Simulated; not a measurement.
# LiMg: a listed cell, distorted in several ways, part 2 of 2

How do energy, forces, pressure and gap of LiMg change under moves of single atoms, further strains and shifts, distortions that keep the symmetry? Each case is one self-consistent run.

DFT PBE, scalar-relativistic, plane waves, PAW. The steps go on from the part before.

## Step 6: A single atom displaced

The change: atom 2 (Mg) moved by 0.05 Å.

input.yaml

```yaml
crystal:
  lattice:
    - [3.415326, 0.0, 0.0]
    - [0.0, 3.415326, 0.0]
    - [0.0, 0.0, 3.415326]
  atoms:
    - { symbol: Li, position: [0.0, 0.0, 0.0] }
    - { symbol: Mg, position: [0.4883700707, 0.4988317367, 0.5060843387] }
basis:
  ecutwfc: 420
kpoints:
  mp_grid: { grid: [10, 10, 10] }
hamiltonian:
  xc: pbe
scf:
  occupations: { method: gaussian, width: 0.1 }
output:
  forces: true
  stress: true
  eigenvalues: true
  populations: true
```

Output:

```text
Warning: RAYON_NUM_THREADS=1 ignored (pool sized by the plan → 1); use --threads N
Engine: dft, aarch64-unknown-linux-gnu
Pseudopotentials: kind: paw
Pseudopotential: Li, paw, valence charge 3, recommended cutoff 420 eV (normal), Li.paw
Pseudopotential: Mg, paw, valence charge 10, recommended cutoff 420 eV (normal), Mg.paw
Functional definition: PBE
  parameter kappa = 0.804
  parameter beta = 0.06672455060314922
  exchange = pbe_x(kappa = kappa, mu = beta*pi^2/3)
  correlation = pbe_c(beta = beta)
Crystal: 2 atoms, lattice volume = 39.838 Å³
Basis set: ecut = 420 eV, 751 PW (Γ), exchange–correlation on 48×48×48 points (8 copies of the dense FFT grid, shifted against one another)
Bands: 11, of which v1, the nominal top of the filled ones, is band 7 counted from 1 (6 counted from 0)
Symmetry: 1 space group operations
Space group: P1 (ITA 1), of the structure as read, at distance tolerance 3.4e-5 Å
k-points: 504 of 1000 (time reversal used)
Non-local potential: Li, projectors of the file, l = 0: 3, l = 1: 2, l = 2: 1
Non-local potential: Mg, projectors of the file, l = 0: 3, l = 1: 2, l = 2: 1
PAW form: soft (Blöchl's): semilocal exchange-correlation on the pseudo side does not see the compensation charge
PAW one-centre angular grid: Li, 110 points (default); XC on 64 Gauss nodes
PAW one-centre angular grid: Mg, 110 points (default); XC on 64 Gauss nodes
Initial density: superposition of atomic densities (neutral atoms: chi_scale 0, normalization atom), corrected by the library's trained network
Initial wavefunctions: pseudopotential atomic-orbital guess
Functional: x = pbe(κ = 0.804, μ = 0.2195149727645171), c = pbe(β = 0.06672455060314922)
SCF iter   1: F=—  HF=-2128.622224 eV  |F-HF|=—  |Δ(HF+E_count)|=         —  Δρ=5.26e-4  dr2=1.10e-4  ethr=1.77e-3  ⟨swp⟩=5.0  Hψ=32872  notcnv=0
preconditioner: auto → none  [insulator: Δε(μ)=0.177 eV  Ē_g=7.459 eV  σ=0.100 eV  W_gap=0.79  n_scr=6 (ndim 8)  ℏωp=10.2 eV  f_vac=0.000  D(μ)=0.41/eV (n_scr^D=0)  ε∞_Penn≈2.9]
SCF iter   2: F=—  HF=-2128.622049 eV  |F-HF|=—  |Δ(HF+E_count)|=   1.75e-4  Δρ=2.45e-4  dr2=1.96e-5  ethr=8.47e-7  ⟨swp⟩=2.0  Hψ=12622  notcnv=0
SCF iter   3: F=—  HF=-2128.622026 eV  |F-HF|=—  |Δ(HF+E_count)|=   2.28e-5  Δρ=8.62e-5  dr2=2.54e-6  ethr=1.51e-7  ⟨swp⟩=2.0  Hψ=8695  notcnv=0
iter 4 did not close the SCF: its close was put off for the readings that it lacked (scf_convergence_deferred on its scf_iter line)
SCF iter   4: F=-2128.622028 eV  HF=-2128.622028 eV  |F-HF|=3.63e-8  |Δ(HF+E_count)|=   1.68e-6  Δρ=1.62e-5  dr2=4.77e-8  ethr=1.95e-8  ⟨swp⟩=2.0  Hψ=7791  notcnv=0
iter 5 did not close the SCF: its close was put off for the readings that it lacked (scf_convergence_deferred on its scf_iter line)
SCF iter   5: F=-2128.622028 eV  HF=-2128.622028 eV  |F-HF|=6.14e-11  |Δ(HF+E_count)|=   1.65e-8  Δρ=4.07e-7  dr2=1.05e-10  ethr=3.67e-10  ⟨swp⟩=2.0  Hψ=7985  notcnv=0
SCF iter   6: F=-2128.622028 eV  HF=-2128.622028 eV  |F-HF|=3.64e-12  |Δ(HF+E_count)|=  3.50e-11  Δρ=1.17e-7  dr2=2.68e-12  ethr=1.00e-12  ⟨swp⟩=1.7  Hψ=16315  notcnv=0
SCF 1 converged in 6 iterations: F = -2128.622028 eV  dr2 = 2.68e-12
SCF converged after 6 iterations
Free energy (F): -2128.622028 eV
Harris-Foulkes:  -2128.622028 eV  (|F-HF|=3.64e-12)
Internal energy: -2128.619976 eV  (E = F + TS)
E sigma→0 (E₀):  -2128.621002 eV
Entropy (-TS):   -0.002052 eV (-1.026 meV/atom)
Fermi energy:    3.824655 eV
--- Per-component energies (eV) ---
  E_band       = -456.580872
  E_kinetic    = 96.463455
  E_local      = -1839.319576  (includes V_loc(G=0)·N_el)
  E_nonlocal   = 62.569652
  E_hartree    = 657.353314
  E_xc         = -38.736991
  E_vxc        = -49.952313  (∫ρ·V_xc dr)
  E_paw        = -313.602445  (= ΣΔE_a)
  E_vpaw       = -41.048772  (= ΣTr[D̂ρ^β])
  E_aug_tail   = 0.000014  (compensation charges beyond the density's cutoff)
  E_ewald      = -753.347400
  E_smearing   = -0.002052  (= −TS)
  E_closure    = 0.000000  (closes the sum)
  Σ components = -2128.622028   (vs F -2128.622028, Δ=0.00e0)
--- Forces (eV/Å), atoms counted from 1 ---
  atom   1  Li    -0.08180226    -0.00824018     0.04288322
  atom   2  Mg     0.08180413     0.00824027    -0.04288393
  max |Σ_I F_I| component: 1.86e-6 eV/Å
--- Stress (GPa, compression-positive) ---
        0.330967       0.002814      -0.014645
        0.002814       0.349783      -0.001476
       -0.014645      -0.001476       0.344763
  P = ⅓ Tr σ = 0.3418 GPa (3.418 kbar)
--- Band table (eV; the first three rows and the last of 504) ---
  k-point 0: bands = ["-72.0404", "-42.2905", "-38.7903", "-38.7903", "-38.7902", "-1.7988", "8.9124", "8.9125", "8.9138", "9.7045", "9.7058"]
  k-point 1: bands = ["-72.0403", "-42.2903", "-38.7910", "-38.7902", "-38.7902", "-1.6858", "7.3134", "9.0275", "9.0290", "9.8284", "11.3364"]
  k-point 2: bands = ["-72.0403", "-42.2899", "-38.7928", "-38.7901", "-38.7901", "-1.3493", "5.5211", "9.3712", "9.3728", "10.1947", "13.0370"]
  k-point 503: bands = ["-72.0394", "-42.2852", "-38.7965", "-38.7965", "-38.7964", "6.0919", "6.0939", "6.1080", "6.4290", "6.4430", "6.4452"]
--- Löwdin populations: 2 sites ---
  site symbol       q [e]
     0     Li      3.1073
     1     Mg      9.2756
  spilling = 0.047470 (of n_electrons = 13.000000)
```

Wall time 20 s (1 thread of an Arm CPU, shared host); peak memory 0.51 GiB.

By site:

```tsv
atom	Löwdin electrons
Li1	3.11
Mg2	9.28
```

The Löwdin counts miss 0.62 of the 13 electrons, which the atomic orbitals do not span, so they are no charges.

Sizes of the forces (eV/Å): Li1 0.09, Mg2 0.09.

## Step 7: A change within a subgroup

Against the listed cell: strain xx, yy, zz, yz, xz, xy = +2.2, +2.2, +2.7, +0.1, -0.1, +1.0 %; atoms moved by 0.15 Å root mean square, at most 0.15 Å.

input.yaml

```yaml
crystal:
  lattice:
    - [3.4891311949, 0.03415326, -0.0027322608]
    - [0.03415326, 3.4891311949, 0.0027322608]
    - [-0.0027322608, 0.0027322608, 3.5073348824]
  atoms:
    - { symbol: Li, position: [-0.0310558984, -0.0310558984, 0.0] }
    - { symbol: Mg, position: [0.5310558984, 0.5310558984, 0.5] }
basis:
  ecutwfc: 420
kpoints:
  mp_grid: { grid: [10, 10, 10] }
hamiltonian:
  xc: pbe
scf:
  occupations: { method: gaussian, width: 0.1 }
output:
  forces: true
  stress: true
  eigenvalues: true
  populations: true
```

Output:

```text
Warning: RAYON_NUM_THREADS=1 ignored (pool sized by the plan → 1); use --threads N
[... 9 set-up lines as earlier in the session ...]
Crystal: 2 atoms, lattice volume = 42.694 Å³
Basis set: ecut = 420 eV, 831 PW (Γ), exchange–correlation on 48×48×48 points (8 copies of the dense FFT grid, shifted against one another)
Bands: 11, of which v1, the nominal top of the filled ones, is band 7 counted from 1 (6 counted from 0)
Symmetry: 2 space group operations
Space group: C2 (ITA 5), of the structure as read, at distance tolerance 3.5e-5 Å
k-points: 282 of 1000 (time reversal used)
[... 8 set-up lines as earlier in the session ...]
SCF iter   1: F=—  HF=-2128.533241 eV  |F-HF|=—  |Δ(HF+E_count)|=         —  Δρ=5.60e-4  dr2=1.49e-4  ethr=1.77e-3  ⟨swp⟩=5.0  Hψ=18413  notcnv=0
preconditioner: auto → none  [metal: Δε(μ)=0.022 eV  Ē_g=7.133 eV  σ=0.100 eV  W_gap=0.12  n_scr=6 (ndim 8)  ℏωp=9.8 eV  f_vac=0.000  D(μ)=0.48/eV (n_scr^D=0)  sad-step TF]
SCF iter   2: F=—  HF=-2128.533073 eV  |F-HF|=—  |Δ(HF+E_count)|=   1.68e-4  Δρ=3.52e-4  dr2=6.70e-5  ethr=1.14e-6  ⟨swp⟩=2.2  Hψ=6937  notcnv=0
SCF iter   3: F=—  HF=-2128.533092 eV  |F-HF|=—  |Δ(HF+E_count)|=   1.94e-5  Δρ=1.16e-4  dr2=4.24e-6  ethr=5.15e-7  ⟨swp⟩=2.0  Hψ=4857  notcnv=0
SCF iter   4: F=—  HF=-2128.533093 eV  |F-HF|=—  |Δ(HF+E_count)|=   1.04e-6  Δρ=4.81e-5  dr2=3.74e-7  ethr=3.26e-8  ⟨swp⟩=2.0  Hψ=4549  notcnv=0
iter 5 did not close the SCF: its close was put off for the readings that it lacked (scf_convergence_deferred on its scf_iter line)
SCF iter   5: F=-2128.533093 eV  HF=-2128.533093 eV  |F-HF|=5.61e-8  |Δ(HF+E_count)|=   2.92e-7  Δρ=1.53e-5  dr2=3.03e-8  ethr=2.88e-9  ⟨swp⟩=2.0  Hψ=4431  notcnv=0
SCF iter   6: F=-2128.533093 eV  HF=-2128.533093 eV  |F-HF|=1.49e-9  |Δ(HF+E_count)|=   3.28e-8  Δρ=2.44e-6  dr2=7.18e-10  ethr=2.33e-10  ⟨swp⟩=3.6  Hψ=10931  notcnv=0
SCF 1 converged in 6 iterations: F = -2128.533093 eV  dr2 = 7.18e-10
SCF converged after 6 iterations
Free energy (F): -2128.533093 eV
Harris-Foulkes:  -2128.533093 eV  (|F-HF|=1.49e-9)
Internal energy: -2128.530668 eV  (E = F + TS)
E sigma→0 (E₀):  -2128.531880 eV
Entropy (-TS):   -0.002425 eV (-1.212 meV/atom)
Fermi energy:    3.427369 eV
--- Per-component energies (eV) ---
  E_band       = -462.996199
  E_kinetic    = 95.891828
  E_local      = -1870.639451  (includes V_loc(G=0)·N_el)
  E_nonlocal   = 62.599219
  E_hartree    = 669.991118
  E_xc         = -38.387422
  E_vxc        = -49.488097  (∫ρ·V_xc dr)
  E_paw        = -313.729318  (= ΣΔE_a)
  E_vpaw       = -41.340906  (= ΣTr[D̂ρ^β])
  E_aug_tail   = 0.000017  (compensation charges beyond the density's cutoff)
  E_ewald      = -734.256659
  E_smearing   = -0.002425  (= −TS)
  E_closure    = -0.000000  (closes the sum)
  Σ components = -2128.533093   (vs F -2128.533093, Δ=0.00e0)
--- Forces (eV/Å), atoms counted from 1 ---
  atom   1  Li     0.37515305     0.37515305    -0.00000000
  atom   2  Mg    -0.37515479    -0.37515479     0.00000000
  max |Σ_I F_I| component: 1.73e-6 eV/Å
--- Stress (GPa, compression-positive) ---
       -0.867387       0.156478       0.043821
        0.156478      -0.867387      -0.043821
        0.043821      -0.043821      -0.509722
  P = ⅓ Tr σ = -0.7482 GPa (-7.482 kbar)
--- Band table (eV; the first three rows and the last of 282) ---
  k-point 0: bands = ["-72.5735", "-42.8449", "-39.3262", "-39.3246", "-39.3236", "-2.0176", "8.1365", "8.2332", "8.3743", "9.0959", "9.1689"]
  k-point 1: bands = ["-72.5735", "-42.8448", "-39.3261", "-39.3251", "-39.3235", "-1.9101", "6.6810", "8.3445", "8.4970", "9.2844", "10.5476"]
  k-point 2: bands = ["-72.5734", "-42.8445", "-39.3264", "-39.3260", "-39.3234", "-1.5903", "4.9787", "8.6787", "8.8211", "9.6286", "12.0309"]
  k-point 281: bands = ["-72.5728", "-42.8410", "-39.3311", "-39.3290", "-39.3282", "5.2613", "5.2841", "5.7452", "5.9660", "6.2012", "6.2577"]
--- Löwdin populations: 2 sites ---
  site symbol       q [e]
     0     Li      3.1054
     1     Mg      9.2910
  spilling = 0.046430 (of n_electrons = 13.000000)
```

Wall time 12 s (1 thread of an Arm CPU, shared host); peak memory 0.42 GiB.

Per atom:

```tsv
atom	Löwdin electrons
Li1	3.11
Mg2	9.29
```

The Löwdin counts miss 0.60 of the 13 electrons, which the atomic orbitals do not span, so they are no charges.

## Step 8: A single atom displaced

The change: atom 2 (Mg) moved by 0.37 Å.

input.yaml

```yaml
crystal:
  lattice:
    - [3.415326, 0.0, 0.0]
    - [0.0, 3.415326, 0.0]
    - [0.0, 0.0, 3.415326]
  atoms:
    - { symbol: Li, position: [0.0, 0.0, 0.0] }
    - { symbol: Mg, position: [0.5609253699, 0.5830023254, 0.5381339878] }
basis:
  ecutwfc: 420
kpoints:
  mp_grid: { grid: [10, 10, 10] }
hamiltonian:
  xc: pbe
scf:
  occupations: { method: gaussian, width: 0.1 }
output:
  forces: true
  stress: true
  eigenvalues: true
```

Output:

```text
Warning: RAYON_NUM_THREADS=1 ignored (pool sized by the plan → 1); use --threads N
[... 9 set-up lines as earlier in the session ...]
Crystal: 2 atoms, lattice volume = 39.838 Å³
Basis set: ecut = 420 eV, 751 PW (Γ), exchange–correlation on 48×48×48 points (8 copies of the dense FFT grid, shifted against one another)
Bands: 11, of which v1, the nominal top of the filled ones, is band 7 counted from 1 (6 counted from 0)
[... 2 set-up lines as earlier in the session ...]
k-points: 504 of 1000 (time reversal used)
[... 8 set-up lines as earlier in the session ...]
SCF iter   1: F=—  HF=-2128.472876 eV  |F-HF|=—  |Δ(HF+E_count)|=         —  Δρ=6.16e-4  dr2=1.86e-4  ethr=1.77e-3  ⟨swp⟩=5.0  Hψ=32919  notcnv=0
preconditioner: auto → none  [insulator: Δε(μ)=0.156 eV  Ē_g=7.434 eV  σ=0.100 eV  W_gap=0.73  n_scr=6 (ndim 8)  ℏωp=10.2 eV  f_vac=0.000  D(μ)=0.40/eV (n_scr^D=0)  ε∞_Penn≈2.9]
SCF iter   2: F=—  HF=-2128.472693 eV  |F-HF|=—  |Δ(HF+E_count)|=   1.83e-4  Δρ=2.92e-4  dr2=3.36e-5  ethr=1.43e-6  ⟨swp⟩=2.1  Hψ=11739  notcnv=0
SCF iter   3: F=—  HF=-2128.472683 eV  |F-HF|=—  |Δ(HF+E_count)|=   9.84e-6  Δρ=8.47e-5  dr2=1.93e-6  ethr=2.58e-7  ⟨swp⟩=3.0  Hψ=9961  notcnv=0
SCF iter   4: F=—  HF=-2128.472684 eV  |F-HF|=—  |Δ(HF+E_count)|=   6.99e-7  Δρ=2.61e-5  dr2=1.27e-7  ethr=1.48e-8  ⟨swp⟩=2.0  Hψ=8696  notcnv=0
iter 5 did not close the SCF: its close was put off for the readings that it lacked (scf_convergence_deferred on its scf_iter line)
SCF iter   5: F=-2128.472684 eV  HF=-2128.472684 eV  |F-HF|=8.88e-10  |Δ(HF+E_count)|=   1.48e-8  Δρ=1.65e-6  dr2=4.26e-10  ethr=9.81e-10  ⟨swp⟩=2.0  Hψ=8014  notcnv=0
SCF iter   6: F=-2128.472684 eV  HF=-2128.472684 eV  |F-HF|=6.09e-11  |Δ(HF+E_count)|=  4.48e-10  Δρ=4.77e-7  dr2=2.93e-11  ethr=3.28e-12  ⟨swp⟩=1.8  Hψ=17806  notcnv=0
SCF 1 converged in 6 iterations: F = -2128.472684 eV  dr2 = 2.93e-11
SCF converged after 6 iterations
Free energy (F): -2128.472684 eV
Harris-Foulkes:  -2128.472684 eV  (|F-HF|=6.09e-11)
Internal energy: -2128.470705 eV  (E = F + TS)
E sigma→0 (E₀):  -2128.471694 eV
Entropy (-TS):   -0.001979 eV (-0.990 meV/atom)
Fermi energy:    3.815400 eV
--- Per-component energies (eV) ---
  E_band       = -456.805525
  E_kinetic    = 96.653303
  E_local      = -1845.423746  (includes V_loc(G=0)·N_el)
  E_nonlocal   = 62.672164
  E_hartree    = 660.150549
  E_xc         = -38.785816
  E_vxc        = -50.020204  (∫ρ·V_xc dr)
  E_paw        = -313.584788  (= ΣΔE_a)
  E_vpaw       = -40.988337  (= ΣTr[D̂ρ^β])
  E_aug_tail   = 0.000009  (compensation charges beyond the density's cutoff)
  E_ewald      = -750.152380
  E_smearing   = -0.001979  (= −TS)
  E_closure    = 0.000000  (closes the sum)
  Σ components = -2128.472684   (vs F -2128.472684, Δ=0.00e0)
--- Forces (eV/Å), atoms counted from 1 ---
  atom   1  Li     0.48148759     0.61671614     0.31556123
  atom   2  Mg    -0.48148811    -0.61671672    -0.31556173
  max |Σ_I F_I| component: 5.76e-7 eV/Å
--- Stress (GPa, compression-positive) ---
        1.383501       1.029680       0.530585
        1.029680       0.908890       0.677065
        0.530585       0.677065       1.757900
  P = ⅓ Tr σ = 1.3501 GPa (13.501 kbar)
--- Band table (eV; the first three rows and the last of 504) ---
  k-point 0: bands = ["-72.0524", "-42.3446", "-38.8091", "-38.8006", "-38.7984", "-1.7928", "8.8473", "8.8555", "8.9387", "9.6984", "9.7441"]
  k-point 1: bands = ["-72.0524", "-42.3444", "-38.8092", "-38.8011", "-38.7984", "-1.6803", "7.2787", "8.9729", "9.0663", "9.8595", "11.2697"]
  k-point 2: bands = ["-72.0523", "-42.3440", "-38.8097", "-38.8023", "-38.7983", "-1.3455", "5.4997", "9.3242", "9.4014", "10.2185", "12.8425"]
  k-point 503: bands = ["-72.0514", "-42.3392", "-38.8154", "-38.8069", "-38.8047", "5.6455", "5.7684", "6.0128", "6.5202", "6.7642", "6.9897"]
```

Run time: 15 s. Hardware: 1 thread of an Arm CPU, shared host; peak memory 0.52 GiB.

Sizes of the forces (eV/Å): Li1 0.84, Mg2 0.84.

## Step 9: A change within the space group

What differs from the listed cell: strain xx, yy, zz, yz, xz, xy = +4.8, +4.8, +4.8, +0.0, +0.0, +0.0 %.

input.yaml

```yaml
crystal:
  lattice:
    - [3.5788518089, 0.0, 0.0]
    - [0.0, 3.5788518089, 0.0]
    - [0.0, 0.0, 3.5788518089]
  atoms:
    - { symbol: Li, position: [0.0, 0.0, 0.0] }
    - { symbol: Mg, position: [0.5, 0.5, 0.5] }
basis:
  ecutwfc: 420
kpoints:
  mp_grid: { grid: [12, 12, 12] }
hamiltonian:
  xc: pbe
scf:
  occupations: { method: gaussian, width: 0.1 }
output:
  forces: true
  stress: true
  eigenvalues: true
  populations: true
```

Output:

```text
Warning: RAYON_NUM_THREADS=1 ignored (pool sized by the plan → 1); use --threads N
[... 9 set-up lines as earlier in the session ...]
Crystal: 2 atoms, lattice volume = 45.839 Å³
Basis set: ecut = 420 eV, 895 PW (Γ), exchange–correlation on 48×48×48 points (8 copies of the dense FFT grid, shifted against one another)
Bands: 11, of which v1, the nominal top of the filled ones, is band 7 counted from 1 (6 counted from 0)
[... 1 set-up line as earlier in the session ...]
Space group: Pm-3m (ITA 221), of the structure as read, at distance tolerance 3.6e-5 Å
k-points: 84 of 1728
[... 8 set-up lines as earlier in the session ...]
SCF iter   1: F=—  HF=-2128.568774 eV  |F-HF|=—  |Δ(HF+E_count)|=         —  Δρ=5.09e-4  dr2=8.01e-5  ethr=1.77e-3  ⟨swp⟩=5.1  Hψ=5481  notcnv=0
preconditioner: auto → none  [metal: Δε(μ)=0.027 eV  Ē_g=6.836 eV  σ=0.100 eV  W_gap=0.15  n_scr=6 (ndim 8)  ℏωp=9.5 eV  f_vac=0.000  D(μ)=0.86/eV (n_scr^D=6)  sad-step TF]
SCF iter   2: F=—  HF=-2128.568723 eV  |F-HF|=—  |Δ(HF+E_count)|=   5.16e-5  Δρ=2.89e-4  dr2=3.61e-5  ethr=6.16e-7  ⟨swp⟩=2.0  Hψ=2113  notcnv=0  defer=1
SCF iter   3: F=—  HF=-2128.568732 eV  |F-HF|=—  |Δ(HF+E_count)|=   9.28e-6  Δρ=1.22e-4  dr2=6.62e-6  ethr=2.78e-7  ⟨swp⟩=2.0  Hψ=1432  notcnv=0  defer=2
SCF iter   4: F=—  HF=-2128.568737 eV  |F-HF|=—  |Δ(HF+E_count)|=   4.49e-6  Δρ=2.96e-5  dr2=1.41e-7  ethr=5.09e-8  ⟨swp⟩=2.2  Hψ=1365  notcnv=0  defer=2
iter 5 did not close the SCF: its close was put off for the readings that it lacked (scf_convergence_deferred on its scf_iter line)
SCF iter   5: F=-2128.568736 eV  HF=-2128.568736 eV  |F-HF|=2.77e-8  |Δ(HF+E_count)|=   1.55e-7  Δρ=9.70e-6  dr2=1.32e-8  ethr=1.08e-9  ⟨swp⟩=2.0  Hψ=1313  notcnv=0  defer=2
SCF iter   6: F=-2128.568736 eV  HF=-2128.568736 eV  |F-HF|=1.11e-9  |Δ(HF+E_count)|=   1.62e-8  Δρ=1.94e-6  dr2=4.90e-10  ethr=1.01e-10  ⟨swp⟩=3.3  Hψ=3390  notcnv=0
SCF 1 converged in 6 iterations: F = -2128.568736 eV  dr2 = 4.90e-10
SCF converged after 6 iterations
Free energy (F): -2128.568736 eV
Harris-Foulkes:  -2128.568736 eV  (|F-HF|=1.11e-9)
Internal energy: -2128.564452 eV  (E = F + TS)
E sigma→0 (E₀):  -2128.566594 eV
Entropy (-TS):   -0.004284 eV (-2.142 meV/atom)
Fermi energy:    3.016587 eV
--- Per-component energies (eV) ---
  E_band       = -469.063222
  E_kinetic    = 95.117799
  E_local      = -1894.702611  (includes V_loc(G=0)·N_el)
  E_nonlocal   = 62.526339
  E_hartree    = 679.312974
  E_xc         = -37.975581
  E_vxc        = -48.938622  (∫ρ·V_xc dr)
  E_paw        = -313.874230  (= ΣΔE_a)
  E_vpaw       = -41.691200  (= ΣTr[D̂ρ^β])
  E_aug_tail   = 0.000010  (compensation charges beyond the density's cutoff)
  E_ewald      = -718.969152
  E_smearing   = -0.004284  (= −TS)
  E_closure    = 0.000000  (closes the sum)
  Σ components = -2128.568736   (vs F -2128.568736, Δ=0.00e0)
--- Forces (eV/Å), atoms counted from 1 ---
  atom   1  Li    -0.00000000    -0.00000000     0.00000000
  atom   2  Mg     0.00000000     0.00000000     0.00000000
  max |Σ_I F_I| component: 4.21e-30 eV/Å
--- Stress (GPa, compression-positive) ---
       -2.534211       0.000000       0.000000
       -0.000000      -2.534211       0.000000
        0.000000      -0.000000      -2.534211
  P = ⅓ Tr σ = -2.5342 GPa (-25.342 kbar)
--- Band table (eV; the first three rows and the last of 84) ---
  k-point 0: bands = ["-73.0885", "-43.3420", "-39.8405", "-39.8405", "-39.8405", "-2.2244", "7.6255", "7.6255", "7.6255", "8.5824", "8.5824"]
  k-point 1: bands = ["-73.0885", "-43.3419", "-39.8408", "-39.8405", "-39.8405", "-2.1518", "6.5136", "7.6997", "7.6997", "8.6603", "9.6925"]
  k-point 2: bands = ["-73.0884", "-43.3418", "-39.8415", "-39.8404", "-39.8404", "-1.9351", "5.1125", "7.9218", "7.9218", "8.8928", "10.9590"]
  k-point 83: bands = ["-73.0880", "-43.3392", "-39.8439", "-39.8439", "-39.8439", "5.2546", "5.2546", "5.2546", "5.3540", "5.3540", "5.3540"]
--- Löwdin populations: 2 sites ---
  site symbol       q [e]
     0     Li      3.1188
     1     Mg      9.3049
  spilling = 0.044330 (of n_electrons = 13.000000)
```

It took 2.6 s on 1 thread of an Arm CPU, shared host; peak memory 0.31 GiB.

Site by site:

```tsv
atom	Löwdin electrons
Li1	3.12
Mg2	9.30
```

The Löwdin counts miss 0.58 of the 13 electrons, which the atomic orbitals do not span, so they are no charges.

## Step 10: All points side by side

What follows sums up all 2 parts.

| step | case | energy (meV/atom) | pressure (GPa) | largest force (eV/Å) | gap on the mesh (eV) |
| --- | --- | --- | --- | --- | --- |
| 2 | a change within a subgroup | +0.0 | 0.3 | 0.83 | 0.00 |
| 3 | a distortion of lower symmetry | -98.9* | -1.9 | 0.00 | 0.00 |
| 4 | a distortion that keeps the symmetry | -112.2* | 0.6 | 0.00 | 0.00 |
| 5 | a distortion that keeps the symmetry | -112.8* | 0.2 | 0.00 | 0.00 |
| 6 | a single atom displaced | -116.1 | 0.3 | 0.09 | 0.00 |
| 7 | a change within a subgroup | -71.5 | -0.7 | 0.53 | 0.00 |
| 8 | a single atom displaced | -41.4 | 1.4 | 0.84 | 0.00 |
| 9 | a change within the space group | -88.9* | -2.5 | 0.00 | 0.00 |

Energies are counted from step 2, with the smearing taken to zero; a star marks another k mesh, which can shift energies by itself, so starred rows don't rank against the others. A gap of 0.00 means none on the mesh at this level.

In words: Among the distorted cells of the listed formula and level the largest force, 0.84 eV/Å, comes in step 8, shared by 2 atoms. The distorted cells of the listed formula and level show no gap on the mesh.
